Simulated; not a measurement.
# MgO2: energy landscapes, part 2 of 3

Aim: for MgO2, break the symmetry and see whether a relaxation comes back.

DFT PBEsol, scalar-relativistic, plane waves, PAW.

## 5. Relaxing from there

Edit input.yaml of step 4 so:

```diff
@@ -30 +30,6 @@
   eigenvalues: true
+relax:
+  adjacent_minimum: "off"
+  f_tol: 0.01
+  max_steps: 80
+  cell: { stress_tol: 0.1 }
```

Run with:

```bash
$ dft run input.yaml --threads 2 --pin off --max-ram 5120MiB --backend cpu --events-out ev --progress --plain --runs-dir out
```

Log:

```text
Warning: RAYON_NUM_THREADS=2 ignored (pool sized by the plan → 2); use --threads N
Engine: dft, x86_64-unknown-linux-gnu
Pseudopotentials: kind: paw
Pseudopotential: Mg, paw, valence charge 10, recommended cutoff 420 eV (normal), Mg.paw
Pseudopotential: O, paw, valence charge 6, recommended cutoff 420 eV (normal), O.paw
Functional definition: PBEsol
  exchange = pbesol_x
  correlation = pbesol_c
Crystal: 12 atoms, lattice volume = 113.438 Å³
Basis set: ecut = 420 eV, 2205 PW (Γ), exchange–correlation on 72×72×72 points (8 copies of the dense FFT grid, shifted against one another)
Bands: 56, of which v1, the nominal top of the filled ones, is band 44 counted from 1 (43 counted from 0)
Symmetry: 1 space group operations
Space group: P1 (ITA 1), of the structure as read, at distance tolerance 4.8e-5 Å
k-points: 112 of 216 (time reversal used)
Non-local potential: Mg, projectors of the file, l = 0: 3, l = 1: 2, l = 2: 1
Non-local potential: O, projectors of the file, l = 0: 2, l = 1: 2, l = 2: 1
PAW form: soft (Blöchl's): semilocal exchange-correlation on the pseudo side does not see the compensation charge
PAW frozen core: Mg, regenerated for the run's functional, and the local potential with it (the file was generated under x = pbe(κ = 0.804, μ = 0.2195149727645171), c = pbe(β = 0.06672455060314922))
PAW frozen core: O, regenerated for the run's functional, and the local potential with it (the file was generated under x = pbe(κ = 0.804, μ = 0.2195149727645171), c = pbe(β = 0.06672455060314922))
PAW one-centre angular grid: Mg, 110 points (default); XC on 64 Gauss nodes
PAW one-centre angular grid: O, 110 points (default); XC on 64 Gauss nodes
Initial density: superposition of atomic densities (neutral atoms: chi_scale 0, normalization atom), corrected by the library's trained network
Initial wavefunctions: pseudopotential atomic-orbital guess
Functional: x = pbesol(κ = 0.804, μ = 0.12345679012345678), c = pbesol(β = 0.046)
SCF iter   1: F=—  HF=-12134.899313 eV  |F-HF|=—  |Δ(HF+E_count)|=         —  Δρ=1.88e-2  dr2=3.03e-1  ethr=1.77e-3  ⟨swp⟩=6.0  Hψ=25131  notcnv=0  defer=83
preconditioner: auto → Resta (q_TF=auto, 2.615 Å⁻¹)  ε∞=3.7  [insulator: Δε(μ)=2.488 eV  Ē_g=15.754 eV  σ=0.050 eV  W_gap=1.00  n_scr=32 (ndim 8)  ℏωp=26.1 eV  f_vac=0.002  D(μ)=0.00/eV (n_scr^D=0)  ε∞_Penn≈3.7]
SCF iter   2: F=—  HF=-12134.813971 eV  |F-HF|=—  |Δ(HF+E_count)|=   8.53e-2  Δρ=5.89e-3  dr2=3.87e-2  ethr=3.45e-4  ⟨swp⟩=2.1  Hψ=9096  notcnv=0  defer=867
SCF iter   3: F=—  HF=-12134.805728 eV  |F-HF|=—  |Δ(HF+E_count)|=   8.24e-3  Δρ=1.57e-3  dr2=2.02e-3  ethr=4.39e-5  ⟨swp⟩=2.2  Hψ=8715  notcnv=0  defer=867
SCF iter   4: F=—  HF=-12134.805967 eV  |F-HF|=—  |Δ(HF+E_count)|=   2.38e-4  Δρ=2.11e-4  dr2=4.63e-5  ethr=2.29e-6  ⟨swp⟩=2.0  Hψ=7728  notcnv=0  defer=867
SCF iter   5: F=—  HF=-12134.805995 eV  |F-HF|=—  |Δ(HF+E_count)|=   2.82e-5  Δρ=6.29e-5  dr2=4.43e-6  ethr=5.26e-8  ⟨swp⟩=2.0  Hψ=10333  notcnv=0  defer=867
SCF iter   6: F=—  HF=-12134.805996 eV  |F-HF|=—  |Δ(HF+E_count)|=   1.58e-6  Δρ=1.49e-5  dr2=2.92e-7  ethr=5.04e-9  ⟨swp⟩=2.0  Hψ=7757  notcnv=0  defer=867
SCF iter   7: F=-12134.805996 eV  HF=-12134.805996 eV  |F-HF|=3.86e-10  |Δ(HF+E_count)|=   3.38e-8  Δρ=3.32e-6  dr2=1.01e-8  ethr=1.14e-10  ⟨swp⟩=11.1  Hψ=27915  notcnv=0
SCF 1 converged in 7 iterations: F = -12134.805996 eV  dr2 = 1.01e-8
relax step   1: F+E_penalty+E_count = -12134.80599622 eV  Δ(F+E_penalty+E_count) = +0.000e0 eV  max|allowed force component| = 2.838e0 eV/Å  Δτ_max = 0.0000 Å  P = +2.593 GPa  Ω = 113.438 Å³  (7 SCF iters, dr2 threshold 1.00e-7 eV, accepted)
Crystal: 12 atoms, lattice volume = 113.479 Å³
Basis set: ecut = 420 eV, 2203 PW (Γ), exchange–correlation on 72×72×72 points (8 copies of the dense FFT grid, shifted against one another)
Initial density: handed on by an earlier stage of this run
Initial wavefunctions: those handed on with the density
iter 1 solved again at ethr=1.38e-4 eV; its pass at ethr=3.10e-3 eV (dr2=1.21e-1 eV) is discarded
SCF iter   1: F=—  HF=-12135.295866 eV  |F-HF|=—  |Δ(HF+E_count)|=         —  Δρ=2.06e-2  dr2=1.21e-1  ethr=1.38e-4  ⟨swp⟩=2.7  Hψ=23776  notcnv=0
preconditioner: auto → Resta (q_TF=auto, 2.615 Å⁻¹)  ε∞=3.7  [insulator: Δε(μ)=3.045 eV  Ē_g=15.781 eV  σ=0.050 eV  W_gap=1.00  n_scr=32 (ndim 8)  ℏωp=26.1 eV  f_vac=0.000  D(μ)=0.00/eV (n_scr^D=0)  ε∞_Penn≈3.7]
SCF iter   2: F=—  HF=-12135.275446 eV  |F-HF|=—  |Δ(HF+E_count)|=   2.04e-2  Δρ=9.76e-3  dr2=2.44e-2  ethr=1.38e-4  ⟨swp⟩=2.0  Hψ=7795  notcnv=0
SCF iter   3: F=—  HF=-12135.273188 eV  |F-HF|=—  |Δ(HF+E_count)|=   2.26e-3  Δρ=1.17e-3  dr2=5.71e-4  ethr=2.78e-5  ⟨swp⟩=2.8  Hψ=11263  notcnv=0
SCF iter   4: F=—  HF=-12135.273255 eV  |F-HF|=—  |Δ(HF+E_count)|=   6.71e-5  Δρ=1.34e-4  dr2=1.82e-5  ethr=6.49e-7  ⟨swp⟩=2.8  Hψ=10329  notcnv=0
SCF iter   5: F=—  HF=-12135.273258 eV  |F-HF|=—  |Δ(HF+E_count)|=   2.64e-6  Δρ=3.42e-5  dr2=1.26e-6  ethr=2.07e-8  ⟨swp⟩=2.8  Hψ=10488  notcnv=0
SCF iter   6: F=-12135.273258 eV  HF=-12135.273258 eV  |F-HF|=2.23e-8  |Δ(HF+E_count)|=   3.89e-8  Δρ=7.63e-6  dr2=5.95e-8  ethr=1.36e-9  ⟨swp⟩=7.4  Hψ=25088  notcnv=0
SCF 2 converged in 6 iterations: F = -12135.273258 eV  dr2 = 5.95e-8
relax step   2: F+E_penalty+E_count = -12135.27325769 eV  Δ(F+E_penalty+E_count) = -4.673e-1 eV  max|allowed force component| = 1.334e0 eV/Å  Δτ_max = 0.0539 Å  P = +0.978 GPa  Ω = 113.479 Å³  energy of the carried Pulay correction = -2.398e-4 eV  (6 SCF iters, dr2 threshold 1.20e-6 eV, accepted)
Crystal: 12 atoms, lattice volume = 113.526 Å³
iter 1 solved again at ethr=2.35e-4 eV; its pass at ethr=3.10e-3 eV (dr2=2.07e-1 eV) is discarded
SCF iter   1: F=—  HF=-12135.586822 eV  |F-HF|=—  |Δ(HF+E_count)|=         —  Δρ=2.49e-2  dr2=2.08e-1  ethr=2.35e-4  ⟨swp⟩=2.9  Hψ=24177  notcnv=0
preconditioner: auto → Resta (q_TF=auto, 2.615 Å⁻¹)  ε∞=3.7  [insulator: Δε(μ)=3.931 eV  Ē_g=15.763 eV  σ=0.050 eV  W_gap=1.00  n_scr=32 (ndim 8)  ℏωp=26.1 eV  f_vac=0.000  D(μ)=0.00/eV (n_scr^D=0)  ε∞_Penn≈3.7]
SCF iter   2: F=—  HF=-12135.549320 eV  |F-HF|=—  |Δ(HF+E_count)|=   3.75e-2  Δρ=1.21e-2  dr2=5.23e-2  ethr=2.35e-4  ⟨swp⟩=2.0  Hψ=7617  notcnv=0
SCF iter   3: F=—  HF=-12135.540021 eV  |F-HF|=—  |Δ(HF+E_count)|=   9.30e-3  Δρ=1.08e-3  dr2=9.54e-4  ethr=5.95e-5  ⟨swp⟩=2.1  Hψ=12107  notcnv=0
SCF iter   4: F=—  HF=-12135.539984 eV  |F-HF|=—  |Δ(HF+E_count)|=   3.76e-5  Δρ=2.37e-4  dr2=4.62e-5  ethr=1.08e-6  ⟨swp⟩=2.6  Hψ=10828  notcnv=0
SCF iter   5: F=—  HF=-12135.539987 eV  |F-HF|=—  |Δ(HF+E_count)|=   3.42e-6  Δρ=3.85e-5  dr2=1.96e-6  ethr=5.25e-8  ⟨swp⟩=2.6  Hψ=10736  notcnv=0
SCF iter   6: F=-12135.539987 eV  HF=-12135.539987 eV  |F-HF|=2.35e-8  |Δ(HF+E_count)|=   9.38e-8  Δρ=9.46e-6  dr2=9.62e-8  ethr=1.36e-9  ⟨swp⟩=7.5  Hψ=27083  notcnv=0
SCF 3 converged in 6 iterations: F = -12135.539987 eV  dr2 = 9.62e-8
relax step   3: F+E_penalty+E_count = -12135.53998740 eV  Δ(F+E_penalty+E_count) = -2.667e-1 eV  max|allowed force component| = 2.104e-2 eV/Å  Δτ_max = 0.0794 Å  P = -0.095 GPa  Ω = 113.526 Å³  energy of the carried Pulay correction = -5.187e-4 eV  (6 SCF iters, dr2 threshold 1.20e-6 eV, accepted)
Crystal: 12 atoms, lattice volume = 113.417 Å³
iter 1 solved again at ethr=4.84e-7 eV; its pass at ethr=3.10e-3 eV (dr2=4.26e-4 eV) is discarded
SCF iter   1: F=—  HF=-12135.541627 eV  |F-HF|=—  |Δ(HF+E_count)|=         —  Δρ=1.31e-3  dr2=4.74e-4  ethr=4.84e-7  ⟨swp⟩=2.0  Hψ=26071  notcnv=0
preconditioner: auto → Resta (q_TF=auto, 2.615 Å⁻¹)  ε∞=3.7  [insulator: Δε(μ)=3.968 eV  Ē_g=15.773 eV  σ=0.050 eV  W_gap=1.00  n_scr=32 (ndim 8)  ℏωp=26.1 eV  f_vac=0.000  D(μ)=0.00/eV (n_scr^D=0)  ε∞_Penn≈3.7]
SCF iter   2: F=—  HF=-12135.541592 eV  |F-HF|=—  |Δ(HF+E_count)|=   3.51e-5  Δρ=6.40e-4  dr2=1.20e-4  ethr=4.84e-7  ⟨swp⟩=1.0  Hψ=6273  notcnv=0
SCF iter   3: F=—  HF=-12135.541593 eV  |F-HF|=—  |Δ(HF+E_count)|=   1.65e-6  Δρ=6.72e-5  dr2=4.93e-6  ethr=1.36e-7  ⟨swp⟩=2.0  Hψ=9353  notcnv=0
iter 4 did not close the SCF: its close was put off for the readings that it lacked (scf_convergence_deferred on its scf_iter line)
SCF iter   4: F=-12135.541594 eV  HF=-12135.541594 eV  |F-HF|=1.32e-8  |Δ(HF+E_count)|=   2.12e-7  Δρ=2.02e-5  dr2=3.17e-7  ethr=5.60e-9  ⟨swp⟩=2.7  Hψ=9523  notcnv=0
iter 5 did not close the SCF: its close was put off for the readings that it lacked (scf_convergence_deferred on its scf_iter line)
SCF iter   5: F=-12135.541594 eV  HF=-12135.541594 eV  |F-HF|=4.85e-9  |Δ(HF+E_count)|=   2.89e-8  Δρ=4.84e-6  dr2=1.75e-8  ethr=3.60e-10  ⟨swp⟩=2.0  Hψ=8721  notcnv=0
SCF iter   6: F=-12135.541594 eV  HF=-12135.541594 eV  |F-HF|=1.42e-10  |Δ(HF+E_count)|=  7.62e-10  Δρ=7.92e-7  dr2=4.98e-10  ethr=1.99e-11  ⟨swp⟩=2.3  Hψ=17260  notcnv=0
SCF 4 converged in 6 iterations: F = -12135.541594 eV  dr2 = 4.98e-10
relax step   4: F+E_penalty+E_count = -12135.54159360 eV  Δ(F+E_penalty+E_count) = -1.606e-3 eV  max|allowed force component| = 1.543e-2 eV/Å  Δτ_max = 0.0033 Å  P = +0.034 GPa  Ω = 113.417 Å³  energy of the carried Pulay correction = +1.279e-4 eV  (6 SCF iters, dr2 threshold 9.90e-7 eV, accepted)
Crystal: 12 atoms, lattice volume = 113.450 Å³
iter 1 solved again at ethr=5.52e-8 eV; its pass at ethr=3.10e-3 eV (dr2=4.86e-5 eV) is discarded
SCF iter   1: F=—  HF=-12135.541541 eV  |F-HF|=—  |Δ(HF+E_count)|=         —  Δρ=4.29e-4  dr2=5.43e-5  ethr=5.52e-8  ⟨swp⟩=2.0  Hψ=23931  notcnv=0
preconditioner: auto → Resta (q_TF=auto, 2.615 Å⁻¹)  ε∞=3.7  [insulator: Δε(μ)=3.973 eV  Ē_g=15.771 eV  σ=0.050 eV  W_gap=1.00  n_scr=32 (ndim 8)  ℏωp=26.1 eV  f_vac=0.000  D(μ)=0.00/eV (n_scr^D=0)  ε∞_Penn≈3.7]
SCF iter   2: F=—  HF=-12135.541541 eV  |F-HF|=—  |Δ(HF+E_count)|=   1.47e-7  Δρ=2.15e-4  dr2=1.49e-5  ethr=5.52e-8  ⟨swp⟩=1.0  Hψ=6272  notcnv=0
SCF iter   3: F=—  HF=-12135.541539 eV  |F-HF|=—  |Δ(HF+E_count)|=   1.95e-6  Δρ=1.94e-5  dr2=4.50e-7  ethr=1.69e-8  ⟨swp⟩=1.0  Hψ=6272  notcnv=0
iter 4 did not close the SCF: its close was put off for the readings that it lacked (scf_convergence_deferred on its scf_iter line)
SCF iter   4: F=-12135.541539 eV  HF=-12135.541539 eV  |F-HF|=1.24e-8  |Δ(HF+E_count)|=   9.12e-8  Δρ=6.44e-6  dr2=5.09e-8  ethr=5.12e-10  ⟨swp⟩=2.0  Hψ=9293  notcnv=0
iter 5 did not close the SCF: its close was put off for the readings that it lacked (scf_convergence_deferred on its scf_iter line)
SCF iter   5: F=-12135.541539 eV  HF=-12135.541539 eV  |F-HF|=8.77e-10  |Δ(HF+E_count)|=   4.67e-9  Δρ=1.85e-6  dr2=2.71e-9  ethr=5.79e-11  ⟨swp⟩=2.0  Hψ=8726  notcnv=0
SCF iter   6: F=-12135.541539 eV  HF=-12135.541539 eV  |F-HF|=9.09e-12  |Δ(HF+E_count)|=  2.06e-10  Δρ=3.58e-7  dr2=1.30e-10  ethr=3.08e-12  ⟨swp⟩=2.2  Hψ=16245  notcnv=0
SCF 5 converged in 6 iterations: F = -12135.541539 eV  dr2 = 1.30e-10
relax step   5: F+E_penalty+E_count = -12135.54153861 eV  Δ(F+E_penalty+E_count) = +5.499e-5 eV  max|allowed force component| = 4.282e-4 eV/Å  Δτ_max = 0.0012 Å  P = -0.001 GPa  Ω = 113.450 Å³  energy of the carried Pulay correction = -6.713e-5 eV  (6 SCF iters, dr2 threshold 1.68e-7 eV, accepted)
Initial wavefunctions: pseudopotential atomic-orbital guess (no wavefunctions were taken with the density)
iter 1 solved again at ethr=6.58e-9 eV; its pass at ethr=3.10e-3 eV (dr2=5.79e-6 eV) is discarded
SCF iter   1: F=—  HF=-12135.541532 eV  |F-HF|=—  |Δ(HF+E_count)|=         —  Δρ=1.76e-6  dr2=9.02e-10  ethr=6.58e-9  ⟨swp⟩=4.0  Hψ=45565  notcnv=0
preconditioner: auto → Resta (q_TF=auto, 2.615 Å⁻¹)  ε∞=3.7  [insulator: Δε(μ)=3.974 eV  Ē_g=15.771 eV  σ=0.050 eV  W_gap=1.00  n_scr=32 (ndim 8)  ℏωp=26.1 eV  f_vac=0.000  D(μ)=0.00/eV (n_scr^D=0)  ε∞_Penn≈3.7]
iter 2 did not close the SCF: its close was put off for the readings that it lacked (scf_convergence_deferred on its scf_iter line)
SCF iter   2: F=-12135.541539 eV  HF=-12135.541539 eV  |F-HF|=3.51e-10  |Δ(HF+E_count)|=   6.82e-6  Δρ=9.23e-7  dr2=3.13e-10  ethr=1.03e-12  ⟨swp⟩=3.0  Hψ=15785  notcnv=0
iter 3 did not close the SCF: its close was put off for the readings that it lacked (scf_convergence_deferred on its scf_iter line)
SCF iter   3: F=-12135.541539 eV  HF=-12135.541539 eV  |F-HF|=1.91e-10  |Δ(HF+E_count)|=  2.27e-10  Δρ=6.13e-7  dr2=1.38e-10  ethr=1.00e-12  ⟨swp⟩=1.0  Hψ=6272  notcnv=0
iter 4 did not close the SCF: its close was put off for the readings that it lacked (scf_convergence_deferred on its scf_iter line)
SCF iter   4: F=-12135.541539 eV  HF=-12135.541539 eV  |F-HF|=1.82e-12  |Δ(HF+E_count)|=  2.31e-10  Δρ=6.31e-8  dr2=4.80e-12  ethr=1.00e-12  ⟨swp⟩=1.0  Hψ=6272  notcnv=0
iter 5 did not close the SCF: its close was put off for the readings that it lacked (scf_convergence_deferred on its scf_iter line)
SCF iter   5: F=-12135.541539 eV  HF=-12135.541539 eV  |F-HF|=3.64e-12  |Δ(HF+E_count)|=  7.28e-12  Δρ=1.13e-7  dr2=3.48e-12  ethr=1.00e-12  ⟨swp⟩=1.0  Hψ=6272  notcnv=0
SCF iter   6: F=-12135.541539 eV  HF=-12135.541539 eV  |F-HF|=3.64e-12  |Δ(HF+E_count)|=  7.28e-12  Δρ=5.88e-8  dr2=9.70e-13  ethr=1.00e-12  ⟨swp⟩=1.6  Hψ=14310  notcnv=0
SCF 6 converged in 6 iterations: F = -12135.541539 eV  dr2 = 9.70e-13
relax step   6: F+E_penalty+E_count = -12135.54153861 eV  Δ(F+E_penalty+E_count) = -2.547e-11 eV  max|allowed force component| = 4.264e-4 eV/Å  Δτ_max = 0.0000 Å  P = -0.010 GPa  Ω = 113.450 Å³  stress off target by 1.16e-2 GPa  SCF on the basis re-selected at this cell (its energy is not comparable with the rows above)  (6 SCF iters)
basis re-selected at this cell: Δ(F+E_penalty+E_count) = -2.547e-11 eV, ΔP = -0.009 GPa vs the last step (what re-selecting the basis moved, of the pressure what is left beyond the Pulay correction that the steps carried, after the strain that the cell walked since its last selection, with what the two solves' SCF thresholds leave and, on support functions, any second-order correction that the steps lacked; it is no measure of the basis error at this ecutwfc). This SCF's stress stands 1.16e-2 GPa from its target on what of the cell is left free (relax.cell.stress_tol is 1.00e-1 GPa) and its largest allowed force component is 4.26e-4 eV/Å (relax.f_tol is 1.00e-2 eV/Å): within both
SCF converged after 6 iterations
Free energy (F): -12135.541539 eV
Harris-Foulkes:  -12135.541539 eV  (|F-HF|=3.64e-12)
Internal energy: -12135.541539 eV  (E = F + TS)
E sigma→0 (E₀):  -12135.541539 eV
Fermi energy:    8.939611 eV
--- Per-component energies (eV) ---
  E_band       = -1321.108750
  E_kinetic    = 1706.106696
  E_local      = -8045.265726  (includes V_loc(G=0)·N_el)
  E_nonlocal   = 771.168214
  E_hartree    = 2765.894710
  E_xc         = -699.986278
  E_vxc        = -900.007676  (∫ρ·V_xc dr)
  E_paw        = -2338.964323  (= ΣΔE_a)
  E_vpaw       = -384.919419  (= ΣTr[D̂ρ^β])
  E_aug_tail   = 0.019756  (compensation charges beyond the density's cutoff)
  E_ewald      = -6295.032339
  E_core_change = 0.517752  (= ΣΔE_core)
  E_smearing   = -0.000000  (= −TS)
  E_closure    = -0.000000  (closes the sum)
  Σ components = -12135.541539   (vs F -12135.541539, Δ=0.00e0)
--- Forces (eV/Å), atoms counted from 1 ---
  atom   1  Mg    -0.00020353     0.00002881     0.00003226
  atom   2  Mg    -0.00029100     0.00000285     0.00006456
  atom   3  Mg    -0.00037146     0.00009462     0.00001092
  atom   4  Mg    -0.00019465     0.00007914    -0.00000865
  atom   5  O     -0.00004771     0.00009294    -0.00009423
  atom   6  O      0.00022595    -0.00009440    -0.00024613
  atom   7  O      0.00015853    -0.00020209     0.00008055
  atom   8  O      0.00031731     0.00007632     0.00013956
  atom   9  O     -0.00013602    -0.00004915    -0.00015306
  atom  10  O      0.00014271     0.00022190    -0.00013256
  atom  11  O     -0.00002642     0.00000179     0.00017977
  atom  12  O      0.00042636    -0.00025273     0.00012701
  max |Σ_I F_I| component: 7.28e-8 eV/Å
--- Stress (GPa, compression-positive) ---
       -0.009904       0.000821       0.001809
        0.000821      -0.009450       0.000718
        0.001809       0.000718      -0.009609
  P = ⅓ Tr σ = -0.0097 GPa (-0.097 kbar)
--- Band table (eV; the first three rows and the last of 112) ---
  k-point 0: bands = ["-65.4212", "-65.4195", "-65.4194", "-65.4194", "-32.3874", "-32.3874", "-32.3874", "-32.3785", "-32.3746", "-32.3746", "-32.3746", "-32.3730", "-32.3730", "-32.3663", "-32.3663", "-32.3663", "-14.3064", "-13.5283", "-13.5283", "-13.5282", "-7.6723", "-7.6723", "-7.6723", "-7.2493", "0.8415", "1.2979", "1.2979", "1.2980", "1.6658", "1.6658", "1.6658", "2.5768", "2.5768", "3.5668", "3.5668", "3.5669", "4.9888", "4.9888", "4.9889", "6.4561", "6.4561", "6.4562", "6.9532", "6.9532", "11.6147", "11.6147", "11.6148", "11.6345", "13.2007", "17.5753", "17.5756", "17.5757", "18.3927", "18.3927", "18.3929", "19.2170"]
  k-point 1: bands = ["-65.4211", "-65.4196", "-65.4194", "-65.4194", "-32.3865", "-32.3865", "-32.3861", "-32.3784", "-32.3754", "-32.3748", "-32.3741", "-32.3737", "-32.3728", "-32.3679", "-32.3669", "-32.3669", "-14.2547", "-13.5803", "-13.5221", "-13.5221", "-7.6726", "-7.6709", "-7.6536", "-7.2884", "0.7145", "0.9220", "1.1576", "1.2386", "1.8098", "1.8239", "2.1216", "2.4402", "2.6556", "3.3863", "3.4217", "3.5703", "5.1425", "5.2125", "5.2390", "6.4322", "6.4461", "6.5324", "6.8614", "6.9449", "11.3262", "11.4920", "11.5715", "11.6074", "13.6693", "17.3555", "17.5308", "17.6082", "18.1920", "18.2434", "18.4583", "19.1785"]
  k-point 2: bands = ["-65.4207", "-65.4199", "-65.4194", "-65.4194", "-32.3842", "-32.3842", "-32.3826", "-32.3788", "-32.3777", "-32.3752", "-32.3751", "-32.3726", "-32.3720", "-32.3719", "-32.3684", "-32.3684", "-14.1129", "-13.7230", "-13.5098", "-13.5097", "-7.6719", "-7.6690", "-7.5963", "-7.3867", "0.5141", "0.5746", "1.0166", "1.1128", "2.0139", "2.1238", "2.2266", "2.6289", "2.8020", "3.1044", "3.1349", "3.5118", "5.5501", "5.6631", "5.6992", "6.3516", "6.3702", "6.5631", "6.6900", "6.9100", "11.0066", "11.2179", "11.4948", "11.5377", "14.5643", "16.5324", "17.3852", "17.4906", "18.1176", "18.5242", "18.7754", "19.0621"]
  k-point 111: bands = ["-65.4199", "-65.4199", "-65.4198", "-65.4198", "-32.3909", "-32.3909", "-32.3909", "-32.3909", "-32.3696", "-32.3695", "-32.3695", "-32.3695", "-32.3686", "-32.3686", "-32.3685", "-32.3685", "-13.6587", "-13.6586", "-13.6586", "-13.6586", "-7.7230", "-7.7230", "-7.7229", "-7.7229", "1.2768", "1.2768", "1.2768", "1.2769", "1.4220", "1.4220", "1.4221", "1.4221", "3.5037", "3.5037", "3.5038", "3.5038", "6.2055", "6.2056", "6.2056", "6.2056", "6.3921", "6.3921", "6.3921", "6.3921", "11.5516", "11.5516", "11.5517", "11.5517", "16.1104", "16.1105", "16.1106", "16.1107", "18.0225", "18.0227", "18.0227", "18.0229"]
--- Relaxed structure (5 steps of the walk, 5 accepted, 1 SCFs on fresh bases) ---
  F+E_penalty+E_count = -12135.54153861 eV   max|allowed force component| = 4.264e-4 eV/Å   (the final SCF, on the basis selected at the relaxed cell)
  cell:  # Å, volume = 113.4497 Å³
    - [4.840998896393138, -2.4773430742680956e-5, -4.464053558838688e-5]
    - [-2.4773430742680956e-5, 4.840988844503414, -2.472823600397581e-5]
    - [-4.464053558838688e-5, -2.472823600397581e-5, 4.84099112717302]
  atoms:
    - { symbol: Mg, position: [6.094806573465293e-6, 0.4999988859726413, 0.5000005379967339] }
    - { symbol: Mg, position: [0.5000049514890915, 0.500000378476585, -3.1916951692206275e-6] }
    - { symbol: Mg, position: [0.5000083908013894, -1.7298656658472926e-6, 0.4999988075576296] }
    - { symbol: Mg, position: [2.7377904689129563e-6, -1.9083525158446397e-6, 2.51853116360161e-6] }
    - { symbol: O, position: [0.41162857766955563, 0.08836736320533677, 0.9116294188679538] }
    - { symbol: O, position: [0.08836309380299946, 0.9116340139701958, 0.41163913896582444] }
    - { symbol: O, position: [0.9116279580498563, 0.4116343193047933, 0.08836676538807883] }
    - { symbol: O, position: [0.5883657003879645, 0.5883668489867426, 0.5883650194671859] }
    - { symbol: O, position: [0.4116340199437327, 0.41163036939538694, 0.4116302725829726] }
    - { symbol: O, position: [0.08836400606854308, 0.588363246212437, 0.911638588709257] }
    - { symbol: O, position: [0.9116347807603558, 0.08836937035687659, 0.5883679031288543] }
    - { symbol: O, position: [0.5883596884294693, 0.9116388423371856, 0.08836422049951441] }
```

Wall time 2.9 min (2 threads of Intel Xeon Platinum 8259CL at 2.50GHz (Skylake/Cascade Lake), shared host); peak memory 0.8 GiB.

The steps of the relaxation:

```csv
step,E - E(step 1) (eV/cell),largest force component (eV/Å),pressure (GPa),volume (Å³)
1,0.0000,2.8382,2.59,113.44
2,-0.4673,1.3340,0.98,113.48
3,-0.7340,0.0210,-0.09,113.53
4,-0.7356,0.0154,0.03,113.42
5,-0.7355,0.0004,0.00,113.45
6,-0.7355,0.0004,-0.01,113.45
```

Step 1 is the start. Step 6 repeats the geometry before it on a plane-wave basis chosen anew for that cell, so its energy need not be comparable with the rows above.

|  | before | after | change |
| --- | --- | --- | --- |
| a (Å) | 4.841 | 4.841 | 0.0 % |
| b (Å) | 4.841 | 4.841 | 0.0 % |
| c (Å) | 4.841 | 4.841 | 0.0 % |
| volume (Å³/atom) | 9.45 | 9.45 | 0.0 % |
| shortest distance (Å) | 1.357 | 1.482 | +9.2 % |
| space group (0.01 Å) | P1 | Pa-3 | changed |

## 6. Breaking the symmetry

All atoms moved at random, sigma 0.15 Å a component. Displacements in the unstrained cell, with the mean shift removed:

| atom | ux (Å) | uy (Å) | uz (Å) |
| --- | --- | --- | --- |
| Mg1 | 0.105 | -0.113 | -0.031 |
| Mg2 | 0.059 | 0.032 | 0.035 |
| Mg3 | 0.049 | -0.055 | -0.209 |
| Mg4 | -0.030 | -0.050 | -0.103 |
| O5 | -0.204 | -0.009 | 0.027 |
| O6 | 0.124 | -0.149 | -0.111 |
| O7 | -0.154 | 0.013 | -0.123 |
| O8 | -0.029 | 0.004 | 0.142 |
| O9 | 0.069 | 0.061 | 0.277 |
| O10 | 0.115 | -0.068 | 0.173 |
| O11 | -0.052 | 0.163 | 0.048 |
| O12 | -0.052 | 0.170 | -0.126 |

(Continued in part 3 of 3.)
